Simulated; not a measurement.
**Ionisation of Au⁺: one atom, several choices of exchange strength α**

How much does the choice of exchange strength α matter for taking an electron from Au⁺? Both Au⁺ ([Xe] 4f14 5d10) and Au²⁺ ([Xe] 4f14 5d9) are run for each choice.

Program: a radial shooting solver on a logarithmic mesh, Libxc functionals. Level of theory: scalar-relativistic Kohn-Sham, spin-unpolarised, spherical densities, point nucleus. These are calculated values, not measurements, unless marked.

## Step 1: The system

```
element       : gold (Z = 79)
charge        : +1
electrons     : 78
configuration : [Xe] 4f14 5d10
ion           : Au²⁺, [Xe] 4f14 5d9
choices       : α = 0.64; α = 0.667; α = 0.7; α = 0.747; α = 0.766; α = 0.77
```

Outer shells as boxes (Hund's rule):

Au⁺
```
[Xe] core
4f [↑↓][↑↓][↑↓][↑↓][↑↓][↑↓][↑↓]
5d [↑↓][↑↓][↑↓][↑↓][↑↓]
```

Au²⁺
```
[Xe] core
4f [↑↓][↑↓][↑↓][↑↓][↑↓][↑↓][↑↓]
5d [↑↓][↑↓][↑↓][↑↓][↑ ]
```

## Step 2: α = 0.64: Au⁺

Settings of this run:

```text
Z 79
configuration [Xe] 4f14 5d10
relativity scalar-relativistic
functional xalpha 0.64
spin unpolarised
nucleus point
c 137.035999084
```

## Step 3: α = 0.64: Au²⁺

Settings of this run:

```text
Z 79
configuration [Xe] 4f14 5d9
relativity scalar-relativistic
functional xalpha 0.64
spin unpolarised
nucleus point
c 137.035999084
```

## Step 4: α = 0.667: Au⁺

Settings of this run:

```text
Z 79
configuration [Xe] 4f14 5d10
relativity scalar-relativistic
functional xalpha 0.667
spin unpolarised
nucleus point
c 137.035999084
```

## Step 5: α = 0.667: Au²⁺

Settings of this run:

```text
Z 79
configuration [Xe] 4f14 5d9
relativity scalar-relativistic
functional xalpha 0.667
spin unpolarised
nucleus point
c 137.035999084
```

## Step 6: α = 0.7: Au⁺

Settings of this run:

```text
Z 79
configuration [Xe] 4f14 5d10
relativity scalar-relativistic
functional xalpha 0.7
spin unpolarised
nucleus point
c 137.035999084
```

## Step 7: α = 0.7: Au²⁺

Settings of this run:

```text
Z 79
configuration [Xe] 4f14 5d9
relativity scalar-relativistic
functional xalpha 0.7
spin unpolarised
nucleus point
c 137.035999084
```

## Step 8: α = 0.747: Au⁺

Settings of this run:

```text
Z 79
configuration [Xe] 4f14 5d10
relativity scalar-relativistic
functional xalpha 0.747
spin unpolarised
nucleus point
c 137.035999084
```

## Step 9: α = 0.747: Au²⁺

Settings of this run:

```text
Z 79
configuration [Xe] 4f14 5d9
relativity scalar-relativistic
functional xalpha 0.747
spin unpolarised
nucleus point
c 137.035999084
```

## Step 10: α = 0.766: Au⁺

Settings of this run:

```text
Z 79
configuration [Xe] 4f14 5d10
relativity scalar-relativistic
functional xalpha 0.766
spin unpolarised
nucleus point
c 137.035999084
```

## Step 11: α = 0.766: Au²⁺

Settings of this run:

```text
Z 79
configuration [Xe] 4f14 5d9
relativity scalar-relativistic
functional xalpha 0.766
spin unpolarised
nucleus point
c 137.035999084
```

## Step 12: α = 0.77: Au⁺

Settings of this run:

```text
Z 79
configuration [Xe] 4f14 5d10
relativity scalar-relativistic
functional xalpha 0.77
spin unpolarised
nucleus point
c 137.035999084
```

## Step 13: α = 0.77: Au²⁺

Settings of this run:

```text
Z 79
configuration [Xe] 4f14 5d9
relativity scalar-relativistic
functional xalpha 0.77
spin unpolarised
nucleus point
c 137.035999084
```

Before running it: what results should come out? Wanted: for each run, exchange strength α; E(Au⁺); Δ-SCF; −ε(HOMO); <r> HOMO; error.

**Answer**, as computed:

```csv
exchange strength α,E(Au⁺) (hartree),Δ-SCF (eV),−ε(HOMO) (eV),<r> HOMO (bohr),error (eV)
α = 0.64,-18978.9805,19.616,13.849,1.598,-0.59
α = 0.667,-18992.9562,20.053,14.238,1.588,-0.15
α = 0.7,-19010.0526,20.595,14.722,1.577,+0.39
α = 0.747,-19034.4304,21.381,15.428,1.561,+1.18
α = 0.766,-19044.2947,21.704,15.718,1.555,+1.50
α = 0.77,-19046.3721,21.773,15.780,1.553,+1.57
```

What this shows: The NIST Atomic Spectra Database lists 20.20 eV (measured). Nearest is α = 0.667 (-0.15 eV off), farthest α = 0.77 (+1.57 eV). The ionisation energies span 2.16 eV, the total energies of Au⁺ 1834 eV: most of the change in the total cancels in the difference. α = 2/3 is LDA exchange; there is no correlation term. The tabulated value is met near α = 0.68. Spin polarisation and multiplet splitting are left out, so open shells lie too high by an amount that depends on their filling. Spin-orbit splitting is averaged out at the scalar-relativistic level.

**Sources of the measured values.**

NIST Atomic Spectra Database reports: ionisation energy of Au⁺ 20.203 ± 0.025 eV.

Cost: 12 timed runs behind this needed 0.19 to 0.2 s of wall time each (median 0.2 s), on one thread (processor not recorded).
